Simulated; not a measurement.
# AlBH5NSi: a few dozen steps of dynamics

What does AlBH5NSi do in its first 50 fs at constant energy, with the temperature set to 300 K?

Program: an electronic-structure code, Gaussian basis. Level of theory: r2SCAN/def2-SVP. These are calculated values, not measurements.

### Step 1. The geometry

The structure was relaxed beforehand with PBE0-D4 in a triple-zeta def2 set.

SMILES `B1[NH][AlH][SiH2]1`, 9 atoms, charge 0, spin multiplicity 1.

Atoms are counted from 1 here; the program's logs count them from 0.

Bond lengths: B1–N2 1.411 Å, B1–Si4 2.054 Å, B1–H5 1.200 Å, N2–Al3 1.827 Å, N2–H6 1.011 Å, Al3–Si4 2.406 Å, Al3–H7 1.590 Å, Si4–H8 1.490 Å, Si4–H9 1.490 Å. Angles: N2–B1–Si4 105.5°, N2–B1–H5 122.6°, Si4–B1–H5 131.9°, B1–N2–Al3 103.9°, B1–N2–H6 120.7°, Al3–N2–H6 135.4°, N2–Al3–Si4 81.0°, N2–Al3–H7 123.5°, Si4–Al3–H7 155.5°, B1–Si4–Al3 69.6°, B1–Si4–H8 117.5°, B1–Si4–H9 117.1°, Al3–Si4–H8 120.2°, Al3–Si4–H9 119.8°, H8–Si4–H9 108.5°.

Geometry (Å):

```
B    -0.79378    0.81940   -0.04271
N     0.04259    0.65840   -1.16762
Al    1.14012   -0.72687   -0.70370
Si   -0.17042   -0.59552    1.30976
H    -1.66115    1.64695    0.00568
H    -0.06574    1.24991   -1.98052
H     2.26760   -1.31148   -1.65978
H    -1.12581   -1.68564    1.65337
H     0.45519   -0.10146    2.56841
```

### Step 2. The run

in.yaml reads:

```yaml
crystal:
  periodic: [false, false, false]
  atoms:
    - {symbol: B, position_ang: [-0.793778, 0.819400, -0.042710]}
    - {symbol: N, position_ang: [0.042586, 0.658404, -1.167616]}
    - {symbol: Al, position_ang: [1.140122, -0.726868, -0.703696]}
    - {symbol: Si, position_ang: [-0.170415, -0.595515, 1.309759]}
    - {symbol: H, position_ang: [-1.661148, 1.646949, 0.005676]}
    - {symbol: H, position_ang: [-0.065745, 1.249910, -1.980521]}
    - {symbol: H, position_ang: [2.267595, -1.311480, -1.659779]}
    - {symbol: H, position_ang: [-1.125807, -1.685643, 1.653373]}
    - {symbol: H, position_ang: [0.455188, -0.101457, 2.568415]}
basis:
  gaussian: {orbitals: def2-SVP}
magnetization: {spin_polarized: true, initial_magnetization: 0}
hamiltonian: {xc: {name: r2SCAN}}
md: {timestep: 1 fs, n_steps: 50, ensemble: nve, temperature: 300, initial_velocities: maxwell_boltzmann, seed: 140}
```

Run with:

```
dft run in.yaml --threads 2 --pin off --events-out ev --progress --plain --max-ram 4352MiB
```

Output:

```text
Functional definition: r2SCAN
  name "r2SCAN"
  cite "Furness, Kaplan, Ning, Perdew & Sun, J. Phys. Chem. Lett. 11, 8208 (2020) doi:10.1021/acs.jpclett.0c02405"
  cite "Furness, Kaplan, Ning, Perdew & Sun, J. Phys. Chem. Lett. 11, 9248 (2020) doi:10.1021/acs.jpclett.0c03077"
  parent r2scan
  parameter k0 = 0.174
  parameter k1 = 0.065
  parameter a1 = 4.9479
  exchange = r2scan_x(k0 = k0, k1 = k1, a1 = a1)
  correlation = r2scan_c
1005 factors; their error is unknown
mean field evaluation 1: about -16706.5871 eV, gradient 4.0e1 eV
mean field evaluation 2: about -16672.6789 eV, gradient 8.2e1 eV
mean field evaluation 4: about -16713.9992 eV, gradient 3.4e0 eV
mean field evaluation 8: about -16714.0910 eV, gradient 1.0e-1 eV
mean field evaluation 16: about -16714.0246 eV, gradient 4.1e-5 eV
mean field -16714.02457354 eV, -614.2290739048 hartree, gradient 4.1e-5 eV, S^2 0.000000; 0 other end points of the search recorded, 0 dependent functions left out
the calculation of the forces begins
reference -16714.02458761 eV, -614.2290744218 hartree; 22, 22 occupied and 67, 67 virtual orbitals, 1005 factors
md step     0: t =     0.00 fs  T =   300.0 K  F+E_penalty+E_count = -16714.02457354 eV  E_kin = 0.271446 eV  conserved = -16713.75312754 eV  (32 SCF iters)
these checks for a lower state are left out or cut short: starts, cluster_reference, orbital_swaps, neighbouring_geometries, increment
1005 factors; their error is unknown
mean field -16714.00826867 eV, -614.2284747121 hartree, gradient 1.2e-5 eV, S^2 0.000000; 0 other end points of the search recorded, 0 dependent functions left out
the calculation of the forces begins
reference -16714.00828276 eV, -614.2284752297 hartree; 22, 22 occupied and 67, 67 virtual orbitals, 1005 factors
md step     1: t =     1.00 fs  T =   282.9 K  F+E_penalty+E_count = -16714.00826867 eV  E_kin = 0.255993 eV  conserved = -16713.75227518 eV  (33 SCF iters)
these checks for a lower state are left out or cut short: starts, cluster_reference, orbital_swaps, neighbouring_geometries, increment
1005 factors; their error is unknown
mean field -16713.97781704 eV, -614.2273556353 hartree, gradient 1.2e-5 eV, S^2 0.000000; 0 other end points of the search recorded, 0 dependent functions left out
the calculation of the forces begins
reference -16713.97783114 eV, -614.2273561534 hartree; 22, 22 occupied and 67, 67 virtual orbitals, 1005 factors
md step     2: t =     2.00 fs  T =   250.2 K  F+E_penalty+E_count = -16713.97781704 eV  E_kin = 0.226383 eV  conserved = -16713.75143443 eV  (35 SCF iters)
[... from here on, the SCF cycles and remarks between the steps are left out ...]
md step     3: t =     3.00 fs  T =   215.5 K  F+E_penalty+E_count = -16713.94613313 eV  E_kin = 0.194958 eV  conserved = -16713.75117549 eV  (35 SCF iters)
md step     4: t =     4.00 fs  T =   184.7 K  F+E_penalty+E_count = -16713.91813617 eV  E_kin = 0.167153 eV  conserved = -16713.75098289 eV  (34 SCF iters)
md step     5: t =     5.00 fs  T =   161.6 K  F+E_penalty+E_count = -16713.89701027 eV  E_kin = 0.146236 eV  conserved = -16713.75077473 eV  (33 SCF iters)
md step     6: t =     6.00 fs  T =   148.8 K  F+E_penalty+E_count = -16713.88561745 eV  E_kin = 0.134642 eV  conserved = -16713.75097586 eV  (34 SCF iters)
md step     7: t =     7.00 fs  T =   142.5 K  F+E_penalty+E_count = -16713.88058622 eV  E_kin = 0.128905 eV  conserved = -16713.75168123 eV  (35 SCF iters)
md step     8: t =     8.00 fs  T =   131.2 K  F+E_penalty+E_count = -16713.87105960 eV  E_kin = 0.118726 eV  conserved = -16713.75233389 eV  (35 SCF iters)
md step     9: t =     9.00 fs  T =   105.6 K  F+E_penalty+E_count = -16713.84757502 eV  E_kin = 0.095524 eV  conserved = -16713.75205145 eV  (34 SCF iters)
md step    10: t =    10.00 fs  T =    71.1 K  F+E_penalty+E_count = -16713.81506046 eV  E_kin = 0.064290 eV  conserved = -16713.75077010 eV  (34 SCF iters)
md step    11: t =    11.00 fs  T =    47.3 K  F+E_penalty+E_count = -16713.79268367 eV  E_kin = 0.042820 eV  conserved = -16713.74986327 eV  (34 SCF iters)
md step    12: t =    12.00 fs  T =    48.3 K  F+E_penalty+E_count = -16713.79392754 eV  E_kin = 0.043669 eV  conserved = -16713.75025845 eV  (34 SCF iters)
md step    13: t =    13.00 fs  T =    68.8 K  F+E_penalty+E_count = -16713.81338918 eV  E_kin = 0.062222 eV  conserved = -16713.75116709 eV  (34 SCF iters)
md step    14: t =    14.00 fs  T =    94.6 K  F+E_penalty+E_count = -16713.83736335 eV  E_kin = 0.085637 eV  conserved = -16713.75172680 eV  (34 SCF iters)
md step    15: t =    15.00 fs  T =   116.0 K  F+E_penalty+E_count = -16713.85689365 eV  E_kin = 0.104998 eV  conserved = -16713.75189607 eV  (35 SCF iters)
md step    16: t =    16.00 fs  T =   129.5 K  F+E_penalty+E_count = -16713.86911964 eV  E_kin = 0.117206 eV  conserved = -16713.75191398 eV  (34 SCF iters)
md step    17: t =    17.00 fs  T =   134.8 K  F+E_penalty+E_count = -16713.87379014 eV  E_kin = 0.121965 eV  conserved = -16713.75182477 eV  (34 SCF iters)
md step    18: t =    18.00 fs  T =   134.1 K  F+E_penalty+E_count = -16713.87270215 eV  E_kin = 0.121297 eV  conserved = -16713.75140491 eV  (32 SCF iters)
md step    19: t =    19.00 fs  T =   135.0 K  F+E_penalty+E_count = -16713.87281525 eV  E_kin = 0.122110 eV  conserved = -16713.75070521 eV  (35 SCF iters)
md step    20: t =    20.00 fs  T =   148.0 K  F+E_penalty+E_count = -16713.88447994 eV  E_kin = 0.133871 eV  conserved = -16713.75060928 eV  (34 SCF iters)
md step    21: t =    21.00 fs  T =   173.6 K  F+E_penalty+E_count = -16713.90864178 eV  E_kin = 0.157102 eV  conserved = -16713.75153994 eV  (34 SCF iters)
md step    22: t =    22.00 fs  T =   198.0 K  F+E_penalty+E_count = -16713.93156003 eV  E_kin = 0.179196 eV  conserved = -16713.75236402 eV  (35 SCF iters)
md step    23: t =    23.00 fs  T =   208.3 K  F+E_penalty+E_count = -16713.94071279 eV  E_kin = 0.188511 eV  conserved = -16713.75220218 eV  (34 SCF iters)
md step    24: t =    24.00 fs  T =   206.0 K  F+E_penalty+E_count = -16713.93791005 eV  E_kin = 0.186400 eV  conserved = -16713.75150967 eV  (34 SCF iters)
md step    25: t =    25.00 fs  T =   201.4 K  F+E_penalty+E_count = -16713.93333290 eV  E_kin = 0.182234 eV  conserved = -16713.75109872 eV  (35 SCF iters)
md step    26: t =    26.00 fs  T =   201.1 K  F+E_penalty+E_count = -16713.93323175 eV  E_kin = 0.181982 eV  conserved = -16713.75125004 eV  (35 SCF iters)
md step    27: t =    27.00 fs  T =   203.4 K  F+E_penalty+E_count = -16713.93555523 eV  E_kin = 0.184016 eV  conserved = -16713.75153883 eV  (35 SCF iters)
md step    28: t =    28.00 fs  T =   204.3 K  F+E_penalty+E_count = -16713.93626877 eV  E_kin = 0.184812 eV  conserved = -16713.75145709 eV  (36 SCF iters)
md step    29: t =    29.00 fs  T =   204.4 K  F+E_penalty+E_count = -16713.93628031 eV  E_kin = 0.184905 eV  conserved = -16713.75137484 eV  (35 SCF iters)
md step    30: t =    30.00 fs  T =   203.8 K  F+E_penalty+E_count = -16713.93618490 eV  E_kin = 0.184365 eV  conserved = -16713.75182000 eV  (35 SCF iters)
md step    31: t =    31.00 fs  T =   196.3 K  F+E_penalty+E_count = -16713.92965550 eV  E_kin = 0.177589 eV  conserved = -16713.75206658 eV  (36 SCF iters)
md step    32: t =    32.00 fs  T =   178.8 K  F+E_penalty+E_count = -16713.91326585 eV  E_kin = 0.161798 eV  conserved = -16713.75146825 eV  (36 SCF iters)
md step    33: t =    33.00 fs  T =   160.0 K  F+E_penalty+E_count = -16713.89546204 eV  E_kin = 0.144742 eV  conserved = -16713.75071976 eV  (35 SCF iters)
md step    34: t =    34.00 fs  T =   150.7 K  F+E_penalty+E_count = -16713.88710634 eV  E_kin = 0.136367 eV  conserved = -16713.75073964 eV  (34 SCF iters)
md step    35: t =    35.00 fs  T =   150.9 K  F+E_penalty+E_count = -16713.88802784 eV  E_kin = 0.136533 eV  conserved = -16713.75149459 eV  (35 SCF iters)
md step    36: t =    36.00 fs  T =   149.4 K  F+E_penalty+E_count = -16713.88728410 eV  E_kin = 0.135215 eV  conserved = -16713.75206955 eV  (34 SCF iters)
md step    37: t =    37.00 fs  T =   138.1 K  F+E_penalty+E_count = -16713.87663406 eV  E_kin = 0.124924 eV  conserved = -16713.75171011 eV  (34 SCF iters)
md step    38: t =    38.00 fs  T =   121.9 K  F+E_penalty+E_count = -16713.86122004 eV  E_kin = 0.110261 eV  conserved = -16713.75095927 eV  (35 SCF iters)
md step    39: t =    39.00 fs  T =   111.3 K  F+E_penalty+E_count = -16713.85162958 eV  E_kin = 0.100669 eV  conserved = -16713.75096045 eV  (34 SCF iters)
md step    40: t =    40.00 fs  T =   107.1 K  F+E_penalty+E_count = -16713.84832944 eV  E_kin = 0.096895 eV  conserved = -16713.75143481 eV  (34 SCF iters)
md step    41: t =    41.00 fs  T =   103.7 K  F+E_penalty+E_count = -16713.84515603 eV  E_kin = 0.093789 eV  conserved = -16713.75136673 eV  (35 SCF iters)
md step    42: t =    42.00 fs  T =   101.9 K  F+E_penalty+E_count = -16713.84307258 eV  E_kin = 0.092179 eV  conserved = -16713.75089400 eV  (35 SCF iters)
md step    43: t =    43.00 fs  T =   108.1 K  F+E_penalty+E_count = -16713.84868917 eV  E_kin = 0.097827 eV  conserved = -16713.75086266 eV  (35 SCF iters)
md step    44: t =    44.00 fs  T =   122.3 K  F+E_penalty+E_count = -16713.86217718 eV  E_kin = 0.110628 eV  conserved = -16713.75154917 eV  (34 SCF iters)
md step    45: t =    45.00 fs  T =   133.6 K  F+E_penalty+E_count = -16713.87317378 eV  E_kin = 0.120886 eV  conserved = -16713.75228801 eV  (35 SCF iters)
md step    46: t =    46.00 fs  T =   131.3 K  F+E_penalty+E_count = -16713.87091474 eV  E_kin = 0.118815 eV  conserved = -16713.75210023 eV  (34 SCF iters)
md step    47: t =    47.00 fs  T =   118.7 K  F+E_penalty+E_count = -16713.85845146 eV  E_kin = 0.107426 eV  conserved = -16713.75102589 eV  (35 SCF iters)
md step    48: t =    48.00 fs  T =   111.6 K  F+E_penalty+E_count = -16713.85139341 eV  E_kin = 0.100994 eV  conserved = -16713.75039901 eV  (34 SCF iters)
md step    49: t =    49.00 fs  T =   119.8 K  F+E_penalty+E_count = -16713.85915057 eV  E_kin = 0.108391 eV  conserved = -16713.75075951 eV  (34 SCF iters)
these checks for a lower state are left out or cut short: starts, cluster_reference, orbital_swaps, neighbouring_geometries, increment
1005 factors; their error is unknown
mean field -16713.87708947 eV, -614.2236539652 hartree, gradient 1.3e-5 eV, S^2 0.000000; 0 other end points of the search recorded, 0 dependent functions left out
the calculation of the forces begins
reference -16713.87710354 eV, -614.2236544821 hartree; 22, 22 occupied and 67, 67 virtual orbitals, 1005 factors
1005 factors; their error is unknown
mean field evaluation 416: about -16713.8771 eV, gradient 1.9e-2 eV
mean field -16713.87708947 eV, -614.2236539652 hartree, gradient 1.3e-5 eV, S^2 0.000000; 1 other end points of the search recorded, 0 dependent functions left out
the calculation of the forces begins
reference -16713.87710354 eV, -614.2236544821 hartree; 22, 22 occupied and 67, 67 virtual orbitals, 1005 factors
md step    50: t =    50.00 fs  T =   139.1 K  F+E_penalty+E_count = -16713.87708947 eV  E_kin = 0.125847 eV  conserved = -16713.75124215 eV  (33 SCF iters)
Total energy: -16713.87710354 eV, -614.2236544821 hartree
Atom 0 at    -0.827305     0.836807    -0.092179 Å, force     0.543636    -0.301586     0.507650 eV/Å
Atom 1 at     0.047371     0.683183    -1.181142 Å, force     0.570403    -0.400252    -0.217639 eV/Å
Atom 2 at     1.135358    -0.738481    -0.700140 Å, force     0.294437     0.090830    -0.335408 eV/Å
Atom 3 at    -0.169608    -0.604544     1.332506 Å, force     0.514299     0.719996     0.098602 eV/Å
Atom 4 at    -1.606195     1.731818    -0.002496 Å, force    -0.496111     0.255087     0.051967 eV/Å
Atom 5 at     0.095159     1.291308    -2.001514 Å, force    -0.397793     0.051466     0.185374 eV/Å
Atom 6 at     2.239994    -1.262599    -1.782969 Å, force    -0.268759     0.067653     0.367304 eV/Å
Atom 7 at    -0.908414    -1.813590     1.701541 Å, force    -0.556773    -0.423558     0.067391 eV/Å
Atom 8 at     0.447626    -0.117249     2.662112 Å, force    -0.203339    -0.059636    -0.725241 eV/Å
Dipole moment:     0.122677     0.067231    -0.315861 e Å
```

It took 1.9 min on 2 threads of Intel Xeon 6975P-C, shared host.

### Step 3. Frames and traces

Every 4 steps, with energies from the start:

```tsv
time (fs)	T (K)	potential (meV)	conserved (meV)	B1–Si4 (Å)
0.0	300	0.0	0.00	2.054
4.0	185	106.4	2.14	2.018
8.0	131	153.5	0.79	1.988
12.0	48	230.6	2.87	1.970
16.0	130	155.5	1.21	1.969
20.0	148	140.1	2.52	1.995
24.0	206	86.7	1.62	2.046
28.0	204	88.3	1.67	2.100
32.0	179	111.3	1.66	2.146
36.0	149	137.3	1.06	2.177
40.0	107	176.2	1.69	2.185
44.0	122	162.4	1.58	2.172
48.0	112	173.2	2.73	2.147
```

Positions (Å) and forces (eV/Å) at 50.0 fs:

```xyz
9

B    -0.827    0.837   -0.092    0.544   -0.302    0.508
N     0.047    0.683   -1.181    0.570   -0.400   -0.218
Al    1.135   -0.738   -0.700    0.294    0.091   -0.335
Si   -0.170   -0.605    1.333    0.514    0.720    0.099
H    -1.606    1.732   -0.002   -0.496    0.255    0.052
H     0.095    1.291   -2.002   -0.398    0.051    0.185
H     2.240   -1.263   -1.783   -0.269    0.068    0.367
H    -0.908   -1.814    1.702   -0.557   -0.424    0.067
H     0.448   -0.117    2.662   -0.203   -0.060   -0.725
```

### Step 4. Results

| quantity | value |
| --- | --- |
| length | 50 steps of 1.0 fs |
| temperature, first and last frame | 300, 139 K |
| temperature, second half | mean 149 K, from 102 to 204 K |
| swing of the potential | 232 meV |
| largest change of the conserved energy | 3.26 meV |
| range of B1–Si4 | 1.967 to 2.185 Å |

In words: From 300 K at the start the temperature swings between 47 and 300 K: with 9 atoms it has no steady value yet; starting near a minimum, about half of the kinetic energy flows into the potential. The conserved energy moves by 3.26 meV, 1.4 % of the potential's swing, so the step is short enough for this stretch. B1–Si4 swings most, by 0.22 Å; no bond breaks. A run of 50 fs gives no averages.
